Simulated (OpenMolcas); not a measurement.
**V³⁺ among point charges: CASSCF and CASPT2 levels and susceptibility**

How does a field of 6 point charges split the states of V³⁺, and what χT follows?

The numbers are computed with OpenMolcas 26.06 (state-averaged CASSCF and CASPT2, spin-orbit coupling by RASSI with atomic mean-field integrals), except any that are marked as measured or tabulated.

## Step 1: What is computed

- Species: V³⁺ (vanadium, Z = 23, 20 electrons)
- Basis: ANO-RCC-VDZP [5s4p2d1f], 34 functions
- Scalar Hamiltonian: DKH2, point nucleus
- Inactive shells: 1s 2s 2p 3s 3p
- Active space: 2 electrons in 5 orbitals (3d)
- Some configurations of this space: 3d2
- Orbitals: optimised for each spin and parity, averaged over all roots

Outer shells as boxes (Hund's rule):

3d2
```
3d [↑ ][↑ ][  ][  ][  ]
```

The ion sits among 6 point charges of -1 e arranged as a trigonal prism (D3h), 1.78 Å from the ion, with a polar angle of 59.9° against the regular 49.1°.

Each step is its own input file, run in one work folder so that later steps find the files of earlier ones. Labels, J, g values, rates, χT and fits are worked out afterwards by a script from the matrices that RASSI stores.

## Step 2: Basis and integrals

Input file a.inp:

```
&GATEWAY
Coord
1

V 0.0 0.0 0.0
Basis=ANO-RCC-VDZP
Group=NoSym
NoMove
AngMom=0.0 0.0 0.0
AMFI
XField
6 Angstrom 0
1.540001 0.000000 0.892635 -1.000000
-0.770000 1.333680 0.892635 -1.000000
-0.770000 -1.333680 0.892635 -1.000000
1.540001 0.000000 -0.892635 -1.000000
-0.770000 1.333680 -0.892635 -1.000000
-0.770000 -1.333680 -0.892635 -1.000000
&SEWARD
```

Command:

```
$ OMP_NUM_THREADS=1 MOLCAS_MEM=1689 MOLCAS_PROJECT=a pymolcas a.inp > a.log
```

Output:

```text
Basis set label: V.ANO-RCC...5S4P2D1F.

      Electronic valence basis set:
      ------------------
      Associated Effective Charge  23.000000 au
      Associated Actual Charge     23.000000 au
      Nuclear Model: Point charge

      Shell  nPrim  nBasis  Cartesian Spherical Contaminant
         s      21       5        X
         p      15       4        X
         d      10       2                 X
         f       6       1                 X
                  Relativistic Douglas-Kroll-Hess integrals:
                    - DKH order of Hamiltonian: 2
                    - DKH order of Properties : 0
                  Atomic mean-field integrals
```

## Step 3: CASSCF: triplets, 10 roots

Input file a.inp:

```
&RASSCF
FileOrb=start.orb
Symmetry=1
Spin=3
nActEl=2 0 0
Inactive=9
Ras2=5
CIRoot=10 10 1
SDav=10
CIMx=300
Iter=120 100
PrWF=0.3
OrbListing=Nothing
MaxOrb=0
>>> COPY $Project.JobIph JOB001
```

Command:

```
$ OMP_NUM_THREADS=1 MOLCAS_MEM=1689 MOLCAS_PROJECT=a pymolcas a.inp > a.log
```

start.orb holds the contracted functions of the basis, ordered by shell, or the orbitals of the step before.

Output, shortened:

```text
[...]
      Number of active orbitals                  5
[...]
      Spin quantum number                      1.0
[...]
      Active orbitals                            5
[...]
      Number of CSFs                            10
      Number of root(s) required                10
[...]
      Convergence after  9 iterations
[...]
      Natural orbitals and occupation numbers for root  1
      sym 1:   1.000000   0.000000  -0.000000   0.000000   1.000000
      Natural orbitals and occupation numbers for root  2
      sym 1:   0.000000   0.000000   1.000000   0.000000   1.000000
      Natural orbitals and occupation numbers for root  3
      sym 1:   0.222161   0.222161   0.777839   0.777839   0.000000
::    RASSCF root number  1 Total energy:   -951.74372059
::    RASSCF root number  2 Total energy:   -951.74372058
::    RASSCF root number  3 Total energy:   -951.73776356
[...]
::    RASSCF root number  7 Total energy:   -951.72700202
::    RASSCF root number  8 Total energy:   -951.66497512
::    RASSCF root number  9 Total energy:   -951.66497508
::    RASSCF root number 10 Total energy:   -951.64943325
```

## Step 4: Reference wave functions, singlets, 15 roots

Input file a.inp:

```
&RASSCF
FileOrb=start.orb
Symmetry=1
Spin=1
nActEl=2 0 0
Inactive=9
Ras2=5
CIRoot=15 15 1
SDav=15
CIMx=300
Iter=120 100
PrWF=0.3
OrbListing=Nothing
MaxOrb=0
>>> COPY $Project.JobIph JOB002
```

Output, shortened:

```text
[...]
      Number of active orbitals                  5
[...]
      Spin quantum number                      0.0
[...]
      Active orbitals                            5
[...]
      Number of CSFs                            15
      Number of root(s) required                15
[...]
      Convergence after  8 iterations
[...]
      Natural orbitals and occupation numbers for root  1
      sym 1:   0.264116   0.004009   1.463750   0.004010   0.264115
      Natural orbitals and occupation numbers for root  2
      sym 1:   0.731246   0.268755   0.731245   0.268755   0.000000
      Natural orbitals and occupation numbers for root  3
      sym 1:   0.000011   0.268755   0.734065   0.268755   0.728415
::    RASSCF root number  1 Total energy:   -951.68481606
::    RASSCF root number  2 Total energy:   -951.67833249
::    RASSCF root number  3 Total energy:   -951.67833248
[...]
::    RASSCF root number 12 Total energy:   -951.63117472
::    RASSCF root number 13 Total energy:   -951.62595545
::    RASSCF root number 14 Total energy:   -951.62595545
::    RASSCF root number 15 Total energy:   -951.49912341
```

## Step 5: RASSI: spin-orbit coupling between the states

Input file a.inp:

```
&RASSI
NrOfJobIphs=2 10 15
1 2 3 4 5 6 7 8 9 10
1 2 3 4 5 6 7 8 9 10 11 12 13 14 15
IphNames
JOB001
JOB002
EJob
SpinOrbit
DIPRint=1.0
SOCoupling=1000.0
Subsets=2
Property=9
'ANGMOM' 1 'ANGMOM' 2 'ANGMOM' 3 'MLTPL  1' 1 'MLTPL  1' 2 'MLTPL  1' 3
'AMFI' 1 'AMFI' 2 'AMFI' 3
SOProperty=3
'ANGMOM' 1 'ANGMOM' 2 'ANGMOM' 3
```

Output, shortened:

```text
SPIN-FREE ENERGIES:
  (Shifted by EMIN (a.u.) =       -951.7437205885)
 SF State       Relative EMIN(au)   Rel lowest level(eV)    D:o, cm**(-1)      L_eff
     1             0.0000000000        0.0000000000              0.0000         3.0
     2             0.0000000068        0.0000001853              0.0015         3.0
     3             0.0059570249        0.1620989050           1307.4158         3.0
     4             0.0059570259        0.1620989320           1307.4161         3.0
     5             0.0130100619        0.3540218200           2855.3785         3.0
     6             0.0167006551        0.4544479762           3665.3701         3.0
     7             0.0167185664        0.4549353668           3669.3012         3.0
    11             0.0589045323        1.6028739809          12928.0505         2.6
    12             0.0653881027        1.7793009190          14351.0297         2.1
    13             0.0653881078        1.7793010573          14351.0309         2.1
[...]
Eigenvalues of complex Hamiltonian:
   -----------------------------------
  (Shifted by EMIN (a.u.) =       -951.7437205885)
 SO State       Relative EMIN(au)   Rel lowest level(eV)    D:o, cm**(-1)     J-value
     1            -0.0011524168        0.0000000000              0.0000         2.3
     2            -0.0011524166        0.0000000059              0.0000         2.3
     3            -0.0002338824        0.0249945949            201.5950         2.4
     4            -0.0002338757        0.0249947770            201.5965         2.4
     5             0.0009179917        0.0563386863            454.4022         2.5
     6             0.0009180506        0.0563402883            454.4151         2.5
     7             0.0050773121        0.1695195616           1367.2675         2.5
     8             0.0054718721        0.1802560852           1453.8634         3.0
     9             0.0059174393        0.1923805855           1551.6541         3.1
    10             0.0059174406        0.1923806227           1551.6544         3.1
    11             0.0066067246        0.2111369933           1702.9347         3.1
[...]
```

These steps: 5.4 s of run time, 1 thread of Arm Neoverse V1, shared host.

Spin-free states, with their symmetry labels:

```tsv
state	degeneracy	E (cm-1)	free-ion L (%)
3E	2	0	F (100)
3E	2	1307	F (98)
3A2	1	2855	F (100)
3A2	1	3665	F (100)
3A1	1	3669	F (100)
1A1	1	12928	D (76)
1E	2	14351	D (97)
1E	2	15688	D (86)
3E	2	17283	P (98)
3A2	1	20694	P (100)
1E	2	21001	G (86)
1A1	1	21334	G (76)
1E	2	22527	G (97)
1A1	1	24662	G (100)
1A2	1	24701	G (100)
1E	2	25846	G (100)
1A1	1	53683	S (99)
```

With spin-orbit coupling:

```json
{"E (cm-1)": "0.0", "Degeneracy": "2", "Label": "E", "2S+1": "3", "g": "0.00 0.00 0.02"}
{"E (cm-1)": "201.6", "Degeneracy": "2", "Label": "E", "2S+1": "3", "g": "0.00 0.00 4.02"}
{"E (cm-1)": "454.4", "Degeneracy": "2", "Label": "", "2S+1": "3", "g": "0.00 0.00 7.98"}
{"E (cm-1)": "1367", "Degeneracy": "1", "Label": "A1", "2S+1": "3", "g": ""}
{"E (cm-1)": "1454", "Degeneracy": "1", "Label": "A2", "2S+1": "3", "g": ""}
{"E (cm-1)": "1552", "Degeneracy": "2", "Label": "E", "2S+1": "3", "g": "0.00 0.00 2.00"}
{"E (cm-1)": "1703", "Degeneracy": "2", "Label": "E", "2S+1": "3", "g": "0.00 0.00 5.94"}
{"E (cm-1)": "3149", "Degeneracy": "2", "Label": "E", "2S+1": "3", "g": "0.00 0.00 3.95"}
{"E (cm-1)": "3183", "Degeneracy": "1", "Label": "A1", "2S+1": "3", "g": ""}
{"E (cm-1)": "3603", "Degeneracy": "2", "Label": "E", "2S+1": "3", "g": "0.00 0.00 1.98"}
{"E (cm-1)": "3927", "Degeneracy": "1", "Label": "A1", "2S+1": "3", "g": ""}
{"E (cm-1)": "3931", "Degeneracy": "1", "Label": "A2", "2S+1": "3", "g": ""}
{"E (cm-1)": "4239", "Degeneracy": "2", "Label": "E", "2S+1": "3", "g": "0.00 0.00 9.98"}
{"E (cm-1)": "13180", "Degeneracy": "1", "Label": "A1", "2S+1": "1", "g": ""}
{"E (cm-1)": "14586", "Degeneracy": "2", "Label": "E", "2S+1": "1", "g": "0.00 0.00 4.00"}
{"E (cm-1)": "15911", "Degeneracy": "2", "Label": "E", "2S+1": "1", "g": "0.00 0.00 1.99"}
{"E (cm-1)": "17422", "Degeneracy": "1", "Label": "A1", "2S+1": "3", "g": ""}
{"E (cm-1)": "17430", "Degeneracy": "1", "Label": "A2", "2S+1": "3", "g": ""}
{"E (cm-1)": "17557", "Degeneracy": "2", "Label": "E", "2S+1": "3", "g": "0.00 0.00 1.99"}
{"E (cm-1)": "17669", "Degeneracy": "2", "Label": "E", "2S+1": "3", "g": "0.00 0.00 5.98"}
{"E (cm-1)": "20925", "Degeneracy": "1", "Label": "A1", "2S+1": "3", "g": ""}
{"E (cm-1)": "20933", "Degeneracy": "2", "Label": "E", "2S+1": "3", "g": "0.00 0.00 3.86"}
{"E (cm-1)": "21285", "Degeneracy": "2", "Label": "E", "2S+1": "1", "g": "0.00 0.00 2.13"}
{"E (cm-1)": "21621", "Degeneracy": "1", "Label": "A1", "2S+1": "1", "g": ""}
```

Labels of spin-orbit levels are those of the rotation subgroup (D3 for D3h). Principal g values are given for doublets only; a zero marks a field direction without first-order Zeeman splitting.

Powder χT (cm³ K/mol): 0.01 at 2 K, 0.01 at 5 K, 0.03 at 10 K, 0.05 at 20 K, 0.14 at 50 K, 0.29 at 100 K, 0.44 at 150 K, 0.59 at 200 K, 0.72 at 250 K, 0.83 at 300 K.

Orbitals of the lowest block (energies include the constant potential of the surroundings):

```tsv
shell	space	energy (hartree)	mean occupation	⟨r²⟩ (bohr²)
1s	inactive	-202.3717	2.000	0.00589
2s	inactive	-23.6880	2.000	0.111
2p	inactive	-19.5941	6.000	0.0916
3s	inactive	-2.6916	2.000	1.03
3p	inactive	-1.4805	6.000	1.17
3d	RAS2		2.000	1.75
```

## Step 6: CASPT2: IPEA 0.25, imaginary shift 0.1 (closed shells correlated: 3s 3p)

Input file a.inp:

```
>>> COPY JOB001 $Project.JobIph
&CASPT2
Multistate=10 1 2 3 4 5 6 7 8 9 10
NoMult
Frozen=5
IPEA=0.25
Imaginary=0.1
MaxIter=60
WThr=0.0 0.3 0.05
PrWF=0.5
NoMix
>>> COPY JOB002 $Project.JobIph
&CASPT2
Multistate=15 1 2 3 4 5 6 7 8 9 10 11 12 13 14 15
NoMult
Frozen=5
IPEA=0.25
Imaginary=0.1
MaxIter=60
WThr=0.0 0.3 0.05
PrWF=0.5
NoMix
```

Output:

```text
Orbital specifications:
      -----------------------

      Symmetry species                           1
                                                 a
      Frozen orbitals                            5
      Inactive orbitals                          4
      Active orbitals                            5
      Secondary orbitals                        20
      Deleted orbitals                           0
      Number of basis functions                 34
Type of calculation                        SS-CASPT2
      Fock operator                              state-specific
      IPEA shift                                 0.25
      Real shift                                 0.00
      Imaginary shift                            0.10
      The input orbitals will be transformed to quasi-canonical
Reference energy:        -951.7437205885
      E2 (Non-variational):      -0.2093719262
      Shift correction:          -0.0000818190
      E2 (Variational):          -0.2094537452
      Total energy:            -951.9531743337
      Residual norm:              0.0000004182
      Reference weight:           0.96262
      Contributions to the CASPT2 correlation energy
      Active & Virtual Only:         -0.0035226319
      One Inactive Excited:          -0.0710239327
      Two Inactive Excited:          -0.1348253616
Reference energy:        -951.7437205817
      E2 (Non-variational):      -0.2089002667
      Shift correction:          -0.0000801252
      E2 (Variational):          -0.2089803919
      Total energy:            -951.9527009736
      Residual norm:              0.0000003369
      Reference weight:           0.96286
      Contributions to the CASPT2 correlation energy
      Active & Virtual Only:         -0.0034158556
      One Inactive Excited:          -0.0706768368
      Two Inactive Excited:          -0.1348075743
::    CASPT2 Root  1     Total energy:   -951.95317433
::    CASPT2 Root  2     Total energy:   -951.95270097
::    CASPT2 Root  3     Total energy:   -951.94960216
::    CASPT2 Root  4     Total energy:   -951.94960162
::    CASPT2 Root  5     Total energy:   -951.94050408
::    CASPT2 Root  6     Total energy:   -951.93895022
::    CASPT2 Root  7     Total energy:   -951.93879051
::    CASPT2 Root  8     Total energy:   -951.88825975
::    CASPT2 Root  9     Total energy:   -951.88825926
::    CASPT2 Root 10     Total energy:   -951.87131993
Orbital specifications:
      -----------------------

      Symmetry species                           1
                                                 a
      Frozen orbitals                            5
      Inactive orbitals                          4
      Active orbitals                            5
      Secondary orbitals                        20
      Deleted orbitals                           0
      Number of basis functions                 34
Type of calculation                        SS-CASPT2
      Fock operator                              state-specific
      IPEA shift                                 0.25
      Real shift                                 0.00
      Imaginary shift                            0.10
      The input orbitals will be transformed to quasi-canonical
Reference energy:        -951.6848160562
      E2 (Non-variational):      -0.2192916688
      Shift correction:          -0.0000979355
      E2 (Variational):          -0.2193896043
      Total energy:            -951.9042056605
      Residual norm:              0.0000001930
      Reference weight:           0.95964
      Contributions to the CASPT2 correlation energy
      Active & Virtual Only:         -0.0081052840
      One Inactive Excited:          -0.0708943477
      Two Inactive Excited:          -0.1402920372
Reference energy:        -951.6783324858
      E2 (Non-variational):      -0.2228934994
      Shift correction:          -0.0001180396
      E2 (Variational):          -0.2230115390
      Total energy:            -951.9013440248
      Residual norm:              0.0000001141
      Reference weight:           0.95756
      Contributions to the CASPT2 correlation energy
      Active & Virtual Only:         -0.0087399564
      One Inactive Excited:          -0.0714258917
      Two Inactive Excited:          -0.1427276513
::    CASPT2 Root  1     Total energy:   -951.90420566
::    CASPT2 Root  2     Total energy:   -951.90134402
::    CASPT2 Root  3     Total energy:   -951.90114914
::    CASPT2 Root  4     Total energy:   -951.89502414
::    CASPT2 Root  5     Total energy:   -951.89502481
::    CASPT2 Root  6     Total energy:   -951.86848541
::    CASPT2 Root  7     Total energy:   -951.86848552
::    CASPT2 Root  8     Total energy:   -951.86834938
::    CASPT2 Root  9     Total energy:   -951.86093365
::    CASPT2 Root 10     Total energy:   -951.86075065
::    CASPT2 Root 11     Total energy:   -951.85178670
::    CASPT2 Root 12     Total energy:   -951.85142120
::    CASPT2 Root 13     Total energy:   -951.84360940
::    CASPT2 Root 14     Total energy:   -951.84360556
::    CASPT2 Root 15     Total energy:   -951.74642415
```

This run: 2.3 s of run time, 1 thread of Arm Neoverse V1, shared host.

SS-CASPT2: lowest energy less the reference's lowest, -0.2092 hartree; reference weights 0.945 to 0.963.

Spin-free states, with their symmetry labels:

```tsv
state	degeneracy	E (cm-1)	free-ion L (%)
3E	2	0	F (100)
3E	2	732	F (98)
3A2	1	2729	F (100)
3A2	1	3070	F (100)
3A1	1	3105	F (100)
1A1	1	10695	D (76)
1E	2	11345	D (97)
1E	2	12710	D (86)
3E	2	14195	P (98)
3A2	1	17913	P (100)
1E	2	18535	G (86)
1A1	1	18565	G (76)
1E	2	20213	G (97)
1A1	1	22200	G (100)
1A2	1	22280	G (100)
1E	2	23995	G (100)
1A1	1	45324	S (99)
```

With spin-orbit coupling:

| E (cm-1) | Degeneracy | Label | 2S+1 | g |
| --- | --- | --- | --- | --- |
| 0 | 2 | E | 3 | 0.00 0.00 0.09 |
| 200 | 2 | E | 3 | 0.00 0.00 4.10 |
| 470 | 1 | A1 | 3 |  |
| 470 | 1 | A2 | 3 |  |
| 830 | 1 | A1 | 3 |  |
| 900 | 1 | A2 | 3 |  |
| 1030 | 2 | E | 3 | 0.00 0.00 1.91 |
| 1170 | 2 | E | 3 | 0.00 0.00 5.87 |
| 3030 | 2 | E | 3 | 0.00 0.00 3.97 |
| 3050 | 2 | E | 3 | 0.00 0.00 1.98 |
| 3060 | 1 | A1 | 3 |  |
| 3360 | 1 | A1 | 3 |  |
| 3390 | 1 | A2 | 3 |  |
| 3680 | 2 | E | 3 | 0.00 0.00 9.97 |
| 10970 | 1 | A1 | 1 |  |
| 11600 | 2 | E | 1 | 0.00 0.00 4.00 |
| 12960 | 2 | E | 1 | 0.00 0.00 1.99 |
| 14360 | 1 | A1 | 3 |  |
| 14360 | 1 | A2 | 3 |  |
| 14490 | 2 | E | 3 | 0.00 0.00 1.99 |
| 14600 | 2 | E | 3 | 0.00 0.00 5.97 |
| 18170 | 1 | A1 | 3 |  |
| 18190 | 2 | E | 3 | 0.00 0.00 3.96 |
| 18830 | 2 | E | 1 | 0.00 0.00 2.03 |

Powder χT (cm³ K/mol): 0.01 at 2 K, 0.01 at 5 K, 0.02 at 10 K, 0.05 at 20 K, 0.12 at 50 K, 0.27 at 100 K, 0.41 at 150 K, 0.56 at 200 K, 0.69 at 250 K, 0.82 at 300 K.

## Step 7: The methods side by side

A. CASSCF
B. SS-CASPT2, IPEA 0.25, imaginary shift 0.1 (closed shells correlated: 3s 3p)

```tsv
method	ground state	first state of that spin (cm-1)	first gap with spin-orbit (cm-1)	χT at 300 K
A	3E	3E 1307	201.6	0.83
B	3E	3E 732.1	197.5	0.82
```

## Step 8: Outcome

```
                                            quantity                                                                        value
                                              method  SS-CASPT2, IPEA 0.25, imaginary shift 0.1 (closed shells correlated: 3s 3p)
                              spin-free ground state                                               3E, 2-fold in its orbital part
first state of the same spin within the active space                                                               3E at 732 cm⁻¹
                                        lowest level                                               2-fold E, g = 0.00, 0.00, 0.09
                                          next level                                                                   197.5 cm⁻¹
                                         χT at 300 K                                                               0.82 cm³ K/mol
                           effective moment at 300 K                                                                      2.56 μB
```

Cost by method:

```tsv
method	time of its own steps	time with the reference
A. CASSCF	5.4 s	5.4 s
B. SS-CASPT2, IPEA 0.25, imaginary shift 0.1, +3s 3p	2.3 s	7.8 s
```

Times are of one thread on a shared host.

In words: The spin-free ground state (3E) comes to 100 % from free-ion F terms and keeps the highest spin of the shell. χT at 300 K is 0.82, against 1.00 cm³ K/mol for the spin alone, so spin-orbit coupling lowers it. CASPT2 does not keep the components of a term degenerate, and the means are used. The field of point charges can differ much from that of real complexes. Point charges carry no covalency, so the field is a model and not that of real ligands.
